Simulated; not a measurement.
# C₂H₆BF₃O: one molecule under many settings, part 2 of 2

Gaussian basis; the settings change from run to run. Earlier steps stand in the parts before.

### Step 8. B3LYP/aug-cc-pVTZ

Options: D3(BJ) with three-body dispersion.

The input, in.yaml:

```yaml
crystal:
  periodic: [false, false, false]
  atoms:
    - {symbol: C, position_ang: [0.824739, 0.604203, 0.979999]}
    - {symbol: O, position_ang: [0.359250, -0.094551, -0.178641]}
    - {symbol: C, position_ang: [-0.122341, -1.407725, 0.123051]}
    - {symbol: B, position_ang: [-0.652778, 0.806781, -1.175787]}
    - {symbol: F, position_ang: [0.081507, 1.919348, -1.411273]}
    - {symbol: F, position_ang: [-1.759357, 1.002074, -0.407623]}
    - {symbol: F, position_ang: [-0.831891, -0.017163, -2.234783]}
    - {symbol: H, position_ang: [0.005715, 0.733833, 1.690976]}
    - {symbol: H, position_ang: [1.187788, 1.569731, 0.640776]}
    - {symbol: H, position_ang: [1.634449, 0.027043, 1.427330]}
    - {symbol: H, position_ang: [0.690648, -1.976634, 0.574978]}
    - {symbol: H, position_ang: [-0.973686, -1.344896, 0.804496]}
    - {symbol: H, position_ang: [-0.423646, -1.856742, -0.818599]}
basis:
  gaussian: {orbitals: aug-cc-pVTZ}
hamiltonian: {xc: {name: B3LYP}, dispersion: d3bjatm}
output: {forces: true}
```

Started as:

```
$ dft run in.yaml --threads 4 --pin off --events-out ev --progress --plain --max-ram 11315MiB
```

Output:

```text
Functional definition: B3LYP
  name "B3LYP"
  cite "Stephens, Devlin, Chabalowski & Frisch, J. Phys. Chem. 98, 11623 (1994) doi:10.1021/j100096a001"
  cite "Becke, Phys. Rev. A 38, 3098 (1988) doi:10.1103/PhysRevA.38.3098"
  cite "Lee, Yang & Parr, Phys. Rev. B 37, 785 (1988) doi:10.1103/PhysRevB.37.785"
  cite "Vosko, Wilk & Nusair, Can. J. Phys. 58, 1200 (1980) doi:10.1139/p80-159"
  parameter a0 = 0.2
  parameter ax = 0.72
  parameter ac = 0.81
  exchange = (1 - a0 - ax)*slater_x + ax*b88_x + a0*exact_x
  correlation = (1 - ac)*vwn_rpa_c + ac*lyp_c
1850 factors; their error is unknown
mean field evaluation 1: about -13047.3634 eV, gradient 7.3e1 eV
mean field evaluation 2: about -13042.8945 eV, gradient 9.2e1 eV
mean field evaluation 4: about -13056.3106 eV, gradient 3.4e0 eV
mean field evaluation 8: about -13056.2910 eV, gradient 4.8e-1 eV
mean field evaluation 16: about -13056.2913 eV, gradient 3.8e-5 eV
mean field -13056.29130154 eV, -479.8098554595 hartree, gradient 4.2e-5 eV, S^2 0.000000; 0 other end points of the search recorded, 0 dependent functions left out
the calculation of the forces begins
reference -13056.29162292 eV, -479.8098672699 hartree; 29, 29 occupied and 431, 431 virtual orbitals, 1850 factors
Total energy: -13056.69548328 eV, -479.8247088643 hartree
Atom 0 at     0.824739     0.604203     0.979999 Å, force     0.200276     0.253518     0.337622 eV/Å
Atom 1 at     0.359250    -0.094551    -0.178641 Å, force     0.049019     0.055160    -0.183666 eV/Å
Atom 2 at    -0.122341    -1.407725     0.123051 Å, force    -0.129561    -0.447165     0.039304 eV/Å
Atom 3 at    -0.652778     0.806781    -1.175787 Å, force     0.028953     0.003728    -0.040942 eV/Å
Atom 4 at     0.081507     1.919348    -1.411273 Å, force     0.113222     0.209866    -0.055977 eV/Å
Atom 5 at    -1.759357     1.002074    -0.407623 Å, force    -0.211896     0.045185     0.128404 eV/Å
Atom 6 at    -0.831891    -0.017163    -2.234783 Å, force    -0.047620    -0.131359    -0.201171 eV/Å
Atom 7 at     0.005715     0.733833     1.690976 Å, force     0.058462    -0.009115    -0.045264 eV/Å
Atom 8 at     1.187788     1.569731     0.640776 Å, force    -0.022194    -0.075825     0.040766 eV/Å
Atom 9 at     1.634449     0.027043     1.427330 Å, force    -0.058945     0.044746    -0.026745 eV/Å
Atom 10 at     0.690648    -1.976634     0.574978 Å, force    -0.062665     0.036637    -0.030361 eV/Å
Atom 11 at    -0.973686    -1.344896     0.804496 Å, force     0.059167    -0.007876    -0.044552 eV/Å
Atom 12 at    -0.423646    -1.856742    -0.818599 Å, force     0.023781     0.022500     0.082584 eV/Å
Dipole moment:     0.480373    -0.583892     0.839603 e Å
```

Wall time 21 s (4 threads of Arm Neoverse V1, shared host); peak memory 2.6 GiB.

Largest force 0.467 eV/Å, dipole 5.43 D.

### Step 9. wB97M-V/def2-TZVPP

Options: high accuracy.

in.yaml: that of step 8 with these lines changed.

```diff
@@ -17,4 +17,5 @@
 basis:
-  gaussian: {orbitals: aug-cc-pVTZ}
-hamiltonian: {xc: {name: B3LYP}, dispersion: d3bjatm}
+  gaussian: {orbitals: def2-TZVPP}
+hamiltonian: {xc: {name: wB97M-V}}
+accuracy: high
 output: {forces: true}
```

The command is unchanged.

Output:

```text
Functional definition: wB97M-V
  name "wB97M-V"
  cite "Mardirossian & Head-Gordon, J. Chem. Phys. 144, 214110 (2016) doi:10.1063/1.4952647"
  cite "Becke, J. Chem. Phys. 107, 8554 (1997) doi:10.1063/1.475007"
  cite "Vydrov & Van Voorhis, J. Chem. Phys. 133, 244103 (2010) doi:10.1063/1.3521275"
  # Of w^i u^j: cxij and so on, Table III.
  parameter omega = 0.3/bohr
  parameter cx = 0.15
  parameter cx01 = 1.007
  parameter cx10 = 0.259
  parameter css00 = 0.443
  parameter css04 = -1.437
  parameter css10 = -4.535
  parameter css20 = -3.390
  parameter css43 = 4.278
  parameter cos00 = 1.000
  parameter cos10 = 1.358
  parameter cos20 = 2.924
  parameter cos21 = -8.812
  parameter cos60 = -1.390
  parameter cos61 = 9.142
  parameter b = 6.0
  parameter c = 0.01
  gx(w, u) = 1 - cx + cx01*u + cx10*w
  gss(w, u) = css00 + css04*u^4 + css10*w + css20*w^2 + css43*w^4*u^3
  gos(w, u) = cos00 + cos10*w + (cos20 + cos21*u)*w^2 + (cos60 + cos61*u)*w^6
  exchange = spin_sum(e_x_unif_sr(omega)*gx(b97_w, b97_u_x)) + cx*exact_x_sr(omega) + exact_x_lr(omega)
  correlation = spin_sum(e_c_pw_mod_same_spin*gss(b97_w, b97_u_same))
      + integral(e_c_pw_mod_opposite_spin*gos(b97_w_opposite, b97_u_opposite)) + vv10(b, c)
5425 factors; integrals over basis functions are off by at most 2.0e-8 eV
522 factors; integrals over basis functions are off by at most 2.0e-9 eV
mean field evaluation 1: about -13047.6362 eV, gradient 5.5e1 eV
mean field evaluation 2: about -13049.1295 eV, gradient 5.1e1 eV
mean field evaluation 4: about -13052.3196 eV, gradient 1.5e0 eV
mean field evaluation 8: about -13052.4808 eV, gradient 9.2e-2 eV
mean field evaluation 16: about -13052.4808 eV, gradient 4.6e-5 eV
mean field -13052.48083116 eV, -479.6698232559 hartree, gradient 5.7e-8 eV, S^2 0.000000; 0 other end points of the search recorded, 0 dependent functions left out
the calculation of the forces begins
reference -13052.48083718 eV, -479.6698234772 hartree; 29, 29 occupied and 272, 272 virtual orbitals, 5425 factors
Total energy: -13052.48083718 eV, -479.6698234772 hartree
Atom 0 at     0.824739     0.604203     0.979999 Å, force     0.102320     0.155093     0.215057 eV/Å
Atom 1 at     0.359250    -0.094551    -0.178641 Å, force     0.051619     0.041098    -0.153572 eV/Å
Atom 2 at    -0.122341    -1.407725     0.123051 Å, force    -0.095526    -0.265177     0.036159 eV/Å
Atom 3 at    -0.652778     0.806781    -1.175787 Å, force     0.036305    -0.016596    -0.001244 eV/Å
Atom 4 at     0.081507     1.919348    -1.411273 Å, force     0.138282     0.196755    -0.025708 eV/Å
Atom 5 at    -1.759357     1.002074    -0.407623 Å, force    -0.181724     0.015812     0.164092 eV/Å
Atom 6 at    -0.831891    -0.017163    -2.234783 Å, force    -0.030337    -0.161005    -0.177904 eV/Å
Atom 7 at     0.005715     0.733833     1.690976 Å, force     0.056262    -0.015288    -0.060153 eV/Å
Atom 8 at     1.187788     1.569731     0.640776 Å, force    -0.027437    -0.078188     0.038224 eV/Å
Atom 9 at     1.634449     0.027043     1.427330 Å, force    -0.068969     0.047415    -0.033378 eV/Å
Atom 10 at     0.690648    -1.976634     0.574978 Å, force    -0.069391     0.046261    -0.034016 eV/Å
Atom 11 at    -0.973686    -1.344896     0.804496 Å, force     0.066056     0.005281    -0.051232 eV/Å
Atom 12 at    -0.423646    -1.856742    -0.818599 Å, force     0.022540     0.028538     0.083673 eV/Å
Dipole moment:     0.479562    -0.583875     0.840463 e Å
```

Run time: 1.7 min. Hardware: 4 threads of Arm Neoverse V1, shared host; peak memory 3.7 GiB.

Largest force 0.284 eV/Å, dipole 5.43 D.

### Step 10. B3LYP5/cc-pVDZ

Set apart from the defaults: multiplicity 3.

in.yaml: that of step 9 with these lines changed.

```diff
@@ -17,5 +17,5 @@
 basis:
-  gaussian: {orbitals: def2-TZVPP}
-hamiltonian: {xc: {name: wB97M-V}}
-accuracy: high
+  gaussian: {orbitals: cc-pVDZ}
+magnetization: {spin_polarized: true, initial_magnetization: 2}
+hamiltonian: {xc: {name: B3LYP5}}
 output: {forces: true}
```

Launched as before.

Output:

```text
Functional definition: B3LYP5
  name "B3LYP5"
  cite "Stephens, Devlin, Chabalowski & Frisch, J. Phys. Chem. 98, 11623 (1994) doi:10.1021/j100096a001"
  cite "Becke, Phys. Rev. A 38, 3098 (1988) doi:10.1103/PhysRevA.38.3098"
  cite "Lee, Yang & Parr, Phys. Rev. B 37, 785 (1988) doi:10.1103/PhysRevB.37.785"
  cite "Vosko, Wilk & Nusair, Can. J. Phys. 58, 1200 (1980) doi:10.1139/p80-159"
  parameter a0 = 0.2
  parameter ax = 0.72
  parameter ac = 0.81
  exchange = (1 - a0 - ax)*slater_x + ax*b88_x + a0*exact_x
  correlation = (1 - ac)*vwn5_c + ac*lyp_c
1164 factors; integrals over basis functions are off by at most 1.0e-3 eV
mean field evaluation 1: about -13029.6224 eV, gradient 4.2e1 eV
mean field evaluation 2: about -13026.2595 eV, gradient 5.4e1 eV
mean field evaluation 4: about -13036.2177 eV, gradient 3.5e0 eV
mean field evaluation 8: about -13036.5577 eV, gradient 3.9e-1 eV
mean field evaluation 16: about -13036.5589 eV, gradient 8.7e-3 eV
mean field evaluation 32: about -13036.0412 eV, gradient 5.5e0 eV
mean field -13036.55886572 eV, -479.0847018181 hartree, gradient 3.3e-5 eV, S^2 2.004037; 2 other end points of the search recorded, 0 dependent functions left out
the calculation of the forces begins
reference -13036.55910842 eV, -479.0847107373 hartree; 30, 28 occupied and 98, 100 virtual orbitals, 1164 factors
Total energy: -13036.55910842 eV, -479.0847107373 hartree
Atom 0 at     0.824739     0.604203     0.979999 Å, force     3.344992     3.984952     2.722244 eV/Å
Atom 1 at     0.359250    -0.094551    -0.178641 Å, force    -0.808536     0.515411    -0.317582 eV/Å
Atom 2 at    -0.122341    -1.407725     0.123051 Å, force    -1.158456    -5.594182    -1.356106 eV/Å
Atom 3 at    -0.652778     0.806781    -1.175787 Å, force    -0.796461     1.221502    -1.987076 eV/Å
Atom 4 at     0.081507     1.919348    -1.411273 Å, force     0.170998     0.358690    -0.137757 eV/Å
Atom 5 at    -1.759357     1.002074    -0.407623 Å, force    -0.017397    -0.155873     0.385071 eV/Å
Atom 6 at    -0.831891    -0.017163    -2.234783 Å, force    -0.085059    -0.183937    -0.368265 eV/Å
Atom 7 at     0.005715     0.733833     1.690976 Å, force    -0.823332    -0.406154     0.164336 eV/Å
Atom 8 at     1.187788     1.569731     0.640776 Å, force    -0.115671     0.215427    -0.209286 eV/Å
Atom 9 at     1.634449     0.027043     1.427330 Å, force     0.150283    -0.872818     0.153873 eV/Å
Atom 10 at     0.690648    -1.976634     0.574978 Å, force     0.643528     0.177995     0.601727 eV/Å
Atom 11 at    -0.973686    -1.344896     0.804496 Å, force    -0.339853     0.626008     0.602198 eV/Å
Atom 12 at    -0.423646    -1.856742    -0.818599 Å, force    -0.165038     0.112980    -0.253378 eV/Å
Dipole moment:     0.311509    -0.425639     0.654693 e Å
```

Run time: 5.5 s. Hardware: 4 threads of Arm Neoverse V1, shared host.

Largest force 5.872 eV/Å, dipole 4.04 D, ⟨S²⟩ 2.004.

### Step 11. All runs side by side

```tsv
level	charge	multiplicity	geometry	functions	energy (eV)	time
RPBE/STO-3G	0	1	scaled	41	-12858.351	0.75 s
wPBEh/def2-mTZVPP	0	1	relaxed	183	-13043.803	1.9 s
LC-wPBE/def2-mTZVPP	0	1	shaken	183	-13048.263	13 s
PBE-QIDH/def2-SVPD	0	1	relaxed	200	-13023.966	1.2 s
SPW92/6-31++G**	0	1	relaxed	169	-12957.087	1.6 s
wPBEh/def2-SVP	0	1	relaxed	128	-13028.574	1.6 s
B3LYP/aug-cc-pVTZ	0	1	relaxed	460	-13056.695	21 s
wB97M-V/def2-TZVPP	0	1	relaxed	301	-13052.481	1.7 min
B3LYP5/cc-pVDZ	0	3	relaxed	128	-13036.559	5.5 s
```

### Step 12. What came out

The summary covers parts 1 to 2.

```
                                         quantity                        value
                                             runs                            9
                                         quickest          RPBE/STO-3G, 0.75 s
                                          slowest  wB97M-V/def2-TZVPP, 1.7 min
spread of total energies, same state and geometry                      99.6 eV
                  dipole, same state and geometry               5.43 to 5.50 D
```

In words: Run time spans a factor of 135, from RPBE/STO-3G to wB97M-V/def2-TZVPP. The jobs differ in tasks and options as well as level. The totals spread over 100 eV; they can't be compared across methods or bases. At the PBE0-D4/def2-TZVP geometry and in the same state, the sound runs without point charges leave forces up to 0.51 eV/Å (SPW92/6-31++G**), against 6.9 eV/Å where the atoms were moved. At that geometry and state the dipole changes by 1 % between the lowest and highest value.
